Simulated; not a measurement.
**LuHg: energy and pressure over a range of volumes**

Aim: scale the cell of LuHg up and down at fixed shape and fractional positions, and get the equilibrium volume and bulk modulus with LAPW, PAW and all-electron datasets made for the crystal.

Program: an electronic-structure code. Level of theory: DFT PBE, scalar-relativistic. These are calculated values, not measurements.

## Step 1: Starting point

Symmetry: Pm-3m, No. 221, cubic system. The conventional cell has a = 3.607 Å, b = 3.607 Å, c = 3.607 Å, α = 90.00°, β = 90.00°, γ = 90.00°. Lu (site symmetry m-3m) is surrounded by 8 Hg at 3.12 Å. Around Hg (site symmetry m-3m) lie 8 Lu at 3.12 Å.

As a file:

```
Lu Hg
1.0
     3.60700    0.00000    0.00000
     0.00000    3.60700    0.00000
     0.00000    0.00000    3.60700
Lu Hg
1 1
Direct
  0.50000 0.50000 0.50000
  0.00000 0.00000 0.00000
```

Structure: COD 1523433, as refined from experiment and not relaxed.

Atoms are numbered in the order of the input: Lu1, Hg2.

## Step 2: Volume × 0.9405, LAPW

input.yaml reads:

```yaml
crystal:
  lattice:
    - [3.5339934666, 0.0, 0.0]
    - [0.0, 3.5339934666, 0.0]
    - [0.0, 0.0, 3.5339934666]
  atoms:
    - { symbol: Lu, position: [0.5, 0.5, 0.5] }
    - { symbol: Hg, position: [0.0, 0.0, 0.0] }
kpoints:
  mp_grid: { grid: [11, 11, 11] }
scf:
  occupations: { method: fermi_dirac, width: 0.08 }
hamiltonian:
  xc: pbe
  pseudopotentials: { kind: all_electron, lapw: { basis_error: 0.001 } }
output:
  forces: true
  stress: true
  eigenvalues: true
```

Standard output, shortened:

```text
LAPW: plane waves up to 7.672 Å⁻¹, error target 1.0e-3 eV per atom; small_component_spin mean_spin; Lu in spheres of 1.553 Å, 35 of its electrons in bands, Dirac shells []; Hg in spheres of 1.508 Å, 34 of its electrons in bands, Dirac shells []
[...]
Pseudopotentials: kind: all_electron
Pseudopotential: Lu, LAPW, valence charge 35, Koelling and Harmon's equation, gaussian nucleus
Pseudopotential: Hg, LAPW, valence charge 34, Koelling and Harmon's equation, gaussian nucleus
Functional definition: PBE
[...]
Crystal: 2 atoms, lattice volume = 44.136 Å³
Basis set: ecut = 224.26048041890047 eV, 341 PW (Γ), exchange–correlation at level 2
Bands: 42, of which v1, the nominal top of the filled ones, is band 35 counted from 1 (34 counted from 0)
Symmetry: 48 space group operations
Space group: Pm-3m (ITA 221), of the structure as read, at distance tolerance 3.5e-5 Å
k-points: 56 of 1331
[...]
SCF iter   1: F=—  HF=-930074.065960 eV  |F-HF|=—  |Δ(HF+E_count)|=         —  Δρ=1.82e-2  dr2=1.19e-1  ethr=1.72e-4  ⟨swp⟩=2.9  Hψ=14735  notcnv=0
[...]
SCF iter  11: F=-930073.694520 eV  HF=-930073.694520 eV  |F-HF|=3.49e-8  |Δ(HF+E_count)|=   1.94e-8  Δρ=1.06e-5  dr2=7.04e-8  ethr=5.28e-10  ⟨swp⟩=2.0  Hψ=6950  notcnv=0
[...]
SCF converged after 11 iterations
Free energy (F): -930073.694520 eV
[...]
E sigma→0 (E₀):  -930073.679451 eV
Entropy (-TS):   -0.030138 eV (-15.069 meV/atom)
Fermi energy:    20.613992 eV
[...]
--- Forces (eV/Å), atoms counted from 1 ---
  atom   1  Lu    -0.00000000     0.00000000    -0.00000000
  atom   2  Hg     0.00000000    -0.00000000    -0.00000000
[...]
--- Stress (GPa, compression-positive) ---
        8.912621       0.000000      -0.000000
        0.000000       8.912621       0.000000
       -0.000000       0.000000       8.912621
  P = ⅓ Tr σ = 8.9126 GPa (89.126 kbar)
--- Band table (eV; the first three rows and the last of 56) ---
[...]
```

Run time: 18 s. Hardware: 1 thread, shared host.

Read from it: pressure 8.91 GPa; no gap.

## Step 3: Volume × 0.9405, PAW

input.yaml, as its differences from that of step 2:

```diff
@@ -14,3 +14,3 @@
   xc: pbe
-  pseudopotentials: { kind: all_electron, lapw: { basis_error: 0.001 } }
+  pseudopotentials: { kind: paw }
 output:
@@ -19 +19,2 @@
   eigenvalues: true
+  efg: { contact_densities: true }
```

Standard output, shortened:

```text
Lu, Hg: output.efg is read without spin–orbit coupling, which moves field gradients at and beside such atoms by some per cent and up to a factor of two; PAW files take it under magnetization.noncollinear and magnetization.spin_orbit
[...]
Pseudopotentials: kind: paw
Pseudopotential: Lu, paw, valence charge 25, recommended cutoff 420 eV (normal)
Pseudopotential: Hg, paw, valence charge 20, recommended cutoff 420 eV (normal)
Functional definition: PBE
[...]
Crystal: 2 atoms, lattice volume = 44.136 Å³
Basis set: ecut = 420 eV, 847 PW (Γ), exchange–correlation on 48×48×48 points (8 copies of the dense FFT grid, shifted against one another)
Bands: 27, of which v1, the nominal top of the filled ones, is band 23 counted from 1 (22 counted from 0)
Symmetry: 48 space group operations
Space group: Pm-3m (ITA 221), of the structure as read, at distance tolerance 3.5e-5 Å
k-points: 56 of 1331
[...]
Free energy (F): -28546.663233 eV
[...]
E sigma→0 (E₀):  -28546.648163 eV
Entropy (-TS):   -0.030141 eV (-15.070 meV/atom)
Fermi energy:    18.098213 eV
[...]
--- Forces (eV/Å), atoms counted from 1 ---
  atom   1  Lu     0.00000000    -0.00000000     0.00000000
  atom   2  Hg    -0.00000000    -0.00000000     0.00000000
[...]
--- Stress (GPa, compression-positive) ---
        8.904743       0.000000       0.000000
       -0.000000       8.904743       0.000000
        0.000000       0.000000       8.904743
  P = ⅓ Tr σ = 8.9047 GPa (89.047 kbar)
--- PAW observables at the nuclei: V_zz in 10²¹ V/m², potentials from the cell's mean, atoms counted from 1 ---
  atom   1  Lu V_zz =    +0.000000   η = 0.0000   by run symmetry: forbidden
            electrostatic potential = -13874.311188 V   contact ρ = 6964902.382253 e/Å³
  atom   2  Hg V_zz =    +0.000000   η = 0.0000   by run symmetry: forbidden
            electrostatic potential = -16797.531427 V   contact ρ = 14129579.859725 e/Å³
--- Band table (eV; the first three rows and the last of 56) ---
[... band rows left out ...]
[...]
```

Wall time 4.6 s (1 thread, shared host).

Result: pressure 8.90 GPa; no gap.

## Step 4: Volume × 0.9405, crystal datasets

input.yaml, as its differences from that of step 3:

```diff
@@ -14,3 +14,3 @@
   xc: pbe
-  pseudopotentials: { kind: paw }
+  pseudopotentials: { kind: all_electron, datasets: crystal }
 output:
```

Standard output, shortened:

```text
[...]
band count auto-derived: 28 (N_el = 45.0; filled up to band 23; 27 by the electrons, moments and atoms)
Lu, Hg: output.efg is read without spin–orbit coupling, which moves field gradients at and beside such atoms by some per cent and up to a factor of two; PAW files take it under magnetization.noncollinear and magnetization.spin_orbit
[...]
Pseudopotentials: kind: all_electron
Pseudopotential: Lu, paw, valence charge 25, recommended cutoff 340 eV (normal), Koelling and Harmon's equation, gaussian nucleus
Pseudopotential: Hg, paw, valence charge 20, recommended cutoff 340 eV (normal), Koelling and Harmon's equation, gaussian nucleus
Functional definition: PBE
[...]
Crystal: 2 atoms, lattice volume = 44.136 Å³
Basis set: ecut = 340 eV, 619 PW (Γ), exchange–correlation on 48×48×48 points (8 copies of the dense FFT grid, shifted against one another)
[...]
Fermi energy:    20.614007 eV
[...]
  The terms above E_closure are by the made datasets' own strengths, without shells solved beside the bands.
--- Forces (eV/Å), atoms counted from 1 ---
  atom   1  Lu     0.00000000     0.00000000     0.00000000
  atom   2  Hg    -0.00000000     0.00000000     0.00000000
[...]
--- Stress (GPa, compression-positive) ---
        8.910340       0.000000      -0.000000
        0.000000       8.910340       0.000000
        0.000000       0.000000       8.910340
  P = ⅓ Tr σ = 8.9103 GPa (89.103 kbar)
--- PAW observables at the nuclei: V_zz in 10²¹ V/m², potentials from the cell's mean, atoms counted from 1 ---
  atom   1  Lu V_zz =    -0.000000   η = 0.0000   by run symmetry: forbidden
            electrostatic potential = -13874.298375 V   contact ρ = 6961878.381807 e/Å³
  atom   2  Hg V_zz =    -0.000000   η = 0.0000   by run symmetry: forbidden
            electrostatic potential = -16797.499726 V   contact ρ = 14120857.533613 e/Å³
--- Band table (eV; the first three rows and the last of 56) ---
[... band rows left out ...]
[...]
```

It took 12 s on 1 thread, shared host.

This run gives: pressure 8.91 GPa; no gap.

## Step 5: Volume × 0.98, LAPW

input.yaml reads:

```yaml
crystal:
  lattice:
    - [3.5827912169, 0.0, 0.0]
    - [0.0, 3.5827912169, 0.0]
    - [0.0, 0.0, 3.5827912169]
  atoms:
    - { symbol: Lu, position: [0.5, 0.5, 0.5] }
    - { symbol: Hg, position: [0.0, 0.0, 0.0] }
kpoints:
  mp_grid: { grid: [11, 11, 11] }
scf:
  occupations: { method: fermi_dirac, width: 0.08 }
hamiltonian:
  xc: pbe
  pseudopotentials: { kind: all_electron, lapw: { basis_error: 0.001 } }
output:
  forces: true
  stress: true
  eigenvalues: true
```

Standard output, shortened:

```text
LAPW: plane waves up to 7.543 Å⁻¹, error target 1.0e-3 eV per atom; small_component_spin mean_spin; Lu in spheres of 1.573 Å, 35 of its electrons in bands, Dirac shells []; Hg in spheres of 1.530 Å, 34 of its electrons in bands, Dirac shells []
[...]
Pseudopotentials: kind: all_electron
Pseudopotential: Lu, LAPW, valence charge 35, Koelling and Harmon's equation, gaussian nucleus
Pseudopotential: Hg, LAPW, valence charge 34, Koelling and Harmon's equation, gaussian nucleus
Functional definition: PBE
[...]
Crystal: 2 atoms, lattice volume = 45.990 Å³
Basis set: ecut = 216.79043085143533 eV, 341 PW (Γ), exchange–correlation at level 2
Bands: 42, of which v1, the nominal top of the filled ones, is band 35 counted from 1 (34 counted from 0)
Symmetry: 48 space group operations
Space group: Pm-3m (ITA 221), of the structure as read, at distance tolerance 3.6e-5 Å
k-points: 56 of 1331
[...]
SCF iter   1: F=—  HF=-930074.110028 eV  |F-HF|=—  |Δ(HF+E_count)|=         —  Δρ=1.69e-2  dr2=1.01e-1  ethr=1.46e-4  ⟨swp⟩=3.0  Hψ=14778  notcnv=0
[...]
SCF iter  11: F=-930073.772628 eV  HF=-930073.772628 eV  |F-HF|=6.37e-8  |Δ(HF+E_count)|=   1.28e-8  Δρ=1.12e-5  dr2=8.36e-8  ethr=5.69e-10  ⟨swp⟩=2.0  Hψ=6951  notcnv=0
[...]
SCF converged after 11 iterations
Free energy (F): -930073.772628 eV
[...]
E sigma→0 (E₀):  -930073.758321 eV
Entropy (-TS):   -0.028614 eV (-14.307 meV/atom)
Fermi energy:    19.676599 eV
[...]
--- Forces (eV/Å), atoms counted from 1 ---
  atom   1  Lu    -0.00000000     0.00000000     0.00000000
  atom   2  Hg     0.00000000    -0.00000000     0.00000000
[...]
--- Stress (GPa, compression-positive) ---
        4.744713       0.000000       0.000000
        0.000000       4.744713       0.000000
        0.000000       0.000000       4.744713
  P = ⅓ Tr σ = 4.7447 GPa (47.447 kbar)
--- Band table (eV; the first three rows and the last of 56) ---
[...]
```

It took 16 s on 1 thread, shared host.

In short: pressure 4.74 GPa; no gap.

## Step 6: Volume × 0.98, PAW

input.yaml, as its differences from that of step 5:

```diff
@@ -14,3 +14,3 @@
   xc: pbe
-  pseudopotentials: { kind: all_electron, lapw: { basis_error: 0.001 } }
+  pseudopotentials: { kind: paw }
 output:
@@ -19 +19,2 @@
   eigenvalues: true
+  efg: { contact_densities: true }
```

Standard output, shortened:

```text
Lu, Hg: output.efg is read without spin–orbit coupling, which moves field gradients at and beside such atoms by some per cent and up to a factor of two; PAW files take it under magnetization.noncollinear and magnetization.spin_orbit
[...]
Pseudopotentials: kind: paw
Pseudopotential: Lu, paw, valence charge 25, recommended cutoff 420 eV (normal)
Pseudopotential: Hg, paw, valence charge 20, recommended cutoff 420 eV (normal)
Functional definition: PBE
[...]
Crystal: 2 atoms, lattice volume = 45.990 Å³
Basis set: ecut = 420 eV, 895 PW (Γ), exchange–correlation on 48×48×48 points (8 copies of the dense FFT grid, shifted against one another)
Bands: 27, of which v1, the nominal top of the filled ones, is band 23 counted from 1 (22 counted from 0)
Symmetry: 48 space group operations
Space group: Pm-3m (ITA 221), of the structure as read, at distance tolerance 3.6e-5 Å
k-points: 56 of 1331
[...]
Free energy (F): -28546.741309 eV
[...]
E sigma→0 (E₀):  -28546.727000 eV
Entropy (-TS):   -0.028618 eV (-14.309 meV/atom)
Fermi energy:    17.262453 eV
[...]
--- Forces (eV/Å), atoms counted from 1 ---
  atom   1  Lu     0.00000000    -0.00000000    -0.00000000
  atom   2  Hg     0.00000000    -0.00000000    -0.00000000
[...]
--- Stress (GPa, compression-positive) ---
        4.740304      -0.000000       0.000000
        0.000000       4.740304       0.000000
        0.000000       0.000000       4.740304
  P = ⅓ Tr σ = 4.7403 GPa (47.403 kbar)
--- PAW observables at the nuclei: V_zz in 10²¹ V/m², potentials from the cell's mean, atoms counted from 1 ---
  atom   1  Lu V_zz =    +0.000000   η = 0.0000   by run symmetry: forbidden
            electrostatic potential = -13873.265116 V   contact ρ = 6964898.921471 e/Å³
  atom   2  Hg V_zz =    +0.000000   η = 0.0000   by run symmetry: forbidden
            electrostatic potential = -16796.670810 V   contact ρ = 14129566.397150 e/Å³
--- Band table (eV; the first three rows and the last of 56) ---
[... band rows left out ...]
[...]
```

It took 4.8 s on 1 thread, shared host.

Result: pressure 4.74 GPa; no gap.

## Step 7: Volume × 1.02, LAPW

input.yaml reads:

```yaml
crystal:
  lattice:
    - [3.6308881134, 0.0, 0.0]
    - [0.0, 3.6308881134, 0.0]
    - [0.0, 0.0, 3.6308881134]
  atoms:
    - { symbol: Lu, position: [0.5, 0.5, 0.5] }
    - { symbol: Hg, position: [0.0, 0.0, 0.0] }
kpoints:
  mp_grid: { grid: [11, 11, 11] }
scf:
  occupations: { method: fermi_dirac, width: 0.08 }
hamiltonian:
  xc: pbe
  pseudopotentials: { kind: all_electron, lapw: { basis_error: 0.001 } }
output:
  forces: true
  stress: true
  eigenvalues: true
```

Standard output, shortened:

```text
LAPW: plane waves up to 7.420 Å⁻¹, error target 1.0e-3 eV per atom; small_component_spin mean_spin; Lu in spheres of 1.593 Å, 35 of its electrons in bands, Dirac shells []; Hg in spheres of 1.551 Å, 34 of its electrons in bands, Dirac shells []
[...]
Pseudopotentials: kind: all_electron
Pseudopotential: Lu, LAPW, valence charge 35, Koelling and Harmon's equation, gaussian nucleus
Pseudopotential: Hg, LAPW, valence charge 34, Koelling and Harmon's equation, gaussian nucleus
Functional definition: PBE
[...]
Crystal: 2 atoms, lattice volume = 47.867 Å³
Basis set: ecut = 209.751445651442 eV, 341 PW (Γ), exchange–correlation at level 2
Bands: 42, of which v1, the nominal top of the filled ones, is band 35 counted from 1 (34 counted from 0)
Symmetry: 48 space group operations
Space group: Pm-3m (ITA 221), of the structure as read, at distance tolerance 3.6e-5 Å
k-points: 56 of 1331
[...]
SCF iter   1: F=—  HF=-930074.116139 eV  |F-HF|=—  |Δ(HF+E_count)|=         —  Δρ=1.58e-2  dr2=9.17e-2  ethr=1.33e-4  ⟨swp⟩=2.9  Hψ=14797  notcnv=0
[...]
the basis was enlarged: its passes take 59.0 KiB over the memory plan, 1 of 1 planned eigensolver slots
[...]
SCF iter  11: F=-930073.807561 eV  HF=-930073.807561 eV  |F-HF|=9.99e-8  |Δ(HF+E_count)|=   3.96e-8  Δρ=1.14e-5  dr2=9.38e-8  ethr=6.16e-10  ⟨swp⟩=2.0  Hψ=6951  notcnv=0
[...]
SCF converged after 11 iterations
Free energy (F): -930073.807561 eV
[...]
E sigma→0 (E₀):  -930073.793672 eV
Entropy (-TS):   -0.027777 eV (-13.888 meV/atom)
Fermi energy:    18.799507 eV
[...]
--- Forces (eV/Å), atoms counted from 1 ---
  atom   1  Lu    -0.00000000     0.00000000     0.00000000
  atom   2  Hg    -0.00000000     0.00000000    -0.00000000
[...]
--- Stress (GPa, compression-positive) ---
        1.348749      -0.000000       0.000000
       -0.000000       1.348749       0.000000
        0.000000       0.000000       1.348749
  P = ⅓ Tr σ = 1.3487 GPa (13.487 kbar)
--- Band table (eV; the first three rows and the last of 56) ---
[...]
```

It took 15 s on 1 thread, shared host.

This run gives: pressure 1.35 GPa; no gap.

## Step 8: Volume × 1.02, PAW

input.yaml, as its differences from that of step 7:

```diff
@@ -14,3 +14,3 @@
   xc: pbe
-  pseudopotentials: { kind: all_electron, lapw: { basis_error: 0.001 } }
+  pseudopotentials: { kind: paw }
 output:
@@ -19 +19,2 @@
   eigenvalues: true
+  efg: { contact_densities: true }
```

Standard output, shortened:

```text
Lu, Hg: output.efg is read without spin–orbit coupling, which moves field gradients at and beside such atoms by some per cent and up to a factor of two; PAW files take it under magnetization.noncollinear and magnetization.spin_orbit
[...]
Pseudopotentials: kind: paw
Pseudopotential: Lu, paw, valence charge 25, recommended cutoff 420 eV (normal)
Pseudopotential: Hg, paw, valence charge 20, recommended cutoff 420 eV (normal)
Functional definition: PBE
[...]
Crystal: 2 atoms, lattice volume = 47.867 Å³
Basis set: ecut = 420 eV, 925 PW (Γ), exchange–correlation on 50×50×50 points (8 copies of the dense FFT grid, shifted against one another)
Bands: 27, of which v1, the nominal top of the filled ones, is band 23 counted from 1 (22 counted from 0)
Symmetry: 48 space group operations
Space group: Pm-3m (ITA 221), of the structure as read, at distance tolerance 3.6e-5 Å
k-points: 56 of 1331
[...]
Free energy (F): -28546.776261 eV
[...]
E sigma→0 (E₀):  -28546.762371 eV
Entropy (-TS):   -0.027780 eV (-13.890 meV/atom)
Fermi energy:    16.480195 eV
[...]
--- Forces (eV/Å), atoms counted from 1 ---
  atom   1  Lu     0.00000000    -0.00000000     0.00000000
  atom   2  Hg    -0.00000000    -0.00000000    -0.00000000
[...]
--- Stress (GPa, compression-positive) ---
        1.348122      -0.000000       0.000000
       -0.000000       1.348122       0.000000
        0.000000       0.000000       1.348122
  P = ⅓ Tr σ = 1.3481 GPa (13.481 kbar)
--- PAW observables at the nuclei: V_zz in 10²¹ V/m², potentials from the cell's mean, atoms counted from 1 ---
  atom   1  Lu V_zz =    -0.000000   η = 0.0000   by run symmetry: forbidden
            electrostatic potential = -13872.282306 V   contact ρ = 6964896.293190 e/Å³
  atom   2  Hg V_zz =    -0.000000   η = 0.0000   by run symmetry: forbidden
            electrostatic potential = -16795.865542 V   contact ρ = 14129555.029280 e/Å³
--- Band table (eV; the first three rows and the last of 56) ---
[... band rows left out ...]
[...]
```

It took 5 s on 1 thread, shared host.

This run gives: pressure 1.35 GPa; no gap.

## Step 9: Volume × 1.06, LAPW

input.yaml reads:

```yaml
crystal:
  lattice:
    - [3.6777434505, 0.0, 0.0]
    - [0.0, 3.6777434505, 0.0]
    - [0.0, 0.0, 3.6777434505]
  atoms:
    - { symbol: Lu, position: [0.5, 0.5, 0.5] }
    - { symbol: Hg, position: [0.0, 0.0, 0.0] }
kpoints:
  mp_grid: { grid: [11, 11, 11] }
scf:
  occupations: { method: fermi_dirac, width: 0.08 }
hamiltonian:
  xc: pbe
  pseudopotentials: { kind: all_electron, lapw: { basis_error: 0.001 } }
output:
  forces: true
  stress: true
  eigenvalues: true
```

Standard output, shortened:

```text
LAPW: plane waves up to 7.303 Å⁻¹, error target 1.0e-3 eV per atom; small_component_spin mean_spin; Lu in spheres of 1.613 Å, 35 of its electrons in bands, Dirac shells []; Hg in spheres of 1.572 Å, 34 of its electrons in bands, Dirac shells []
[...]
Pseudopotentials: kind: all_electron
Pseudopotential: Lu, LAPW, valence charge 35, Koelling and Harmon's equation, gaussian nucleus
Pseudopotential: Hg, LAPW, valence charge 34, Koelling and Harmon's equation, gaussian nucleus
Functional definition: PBE
[...]
Crystal: 2 atoms, lattice volume = 49.744 Å³
Basis set: ecut = 203.18387784411456 eV, 341 PW (Γ), exchange–correlation at level 2
Bands: 42, of which v1, the nominal top of the filled ones, is band 35 counted from 1 (34 counted from 0)
Symmetry: 48 space group operations
Space group: Pm-3m (ITA 221), of the structure as read, at distance tolerance 3.7e-5 Å
k-points: 56 of 1331
[...]
SCF iter   1: F=—  HF=-930074.091238 eV  |F-HF|=—  |Δ(HF+E_count)|=         —  Δρ=1.50e-2  dr2=8.82e-2  ethr=1.28e-4  ⟨swp⟩=2.9  Hψ=14798  notcnv=0
[...]
the basis was enlarged: its passes take 59.0 KiB over the memory plan, 1 of 1 planned eigensolver slots
[...]
SCF iter  12: F=-930073.806806 eV  HF=-930073.806806 eV  |F-HF|=8.15e-9  |Δ(HF+E_count)|=   4.68e-8  Δρ=3.38e-6  dr2=5.56e-9  ethr=1.46e-10  ⟨swp⟩=2.0  Hψ=6953  notcnv=0
[...]
SCF converged after 12 iterations
Free energy (F): -930073.806806 eV
[...]
E sigma→0 (E₀):  -930073.793040 eV
Entropy (-TS):   -0.027532 eV (-13.766 meV/atom)
Fermi energy:    17.987916 eV
[...]
--- Forces (eV/Å), atoms counted from 1 ---
  atom   1  Lu     0.00000000     0.00000000     0.00000000
  atom   2  Hg    -0.00000000     0.00000000     0.00000000
[...]
--- Stress (GPa, compression-positive) ---
       -1.372056       0.000000       0.000000
        0.000000      -1.372056       0.000000
        0.000000       0.000000      -1.372056
  P = ⅓ Tr σ = -1.3721 GPa (-13.721 kbar)
--- Band table (eV; the first three rows and the last of 56) ---
[...]
```

It took 15 s on 1 thread, shared host.

Result: pressure -1.37 GPa; no gap.

(Continued in part 2 of 2.)
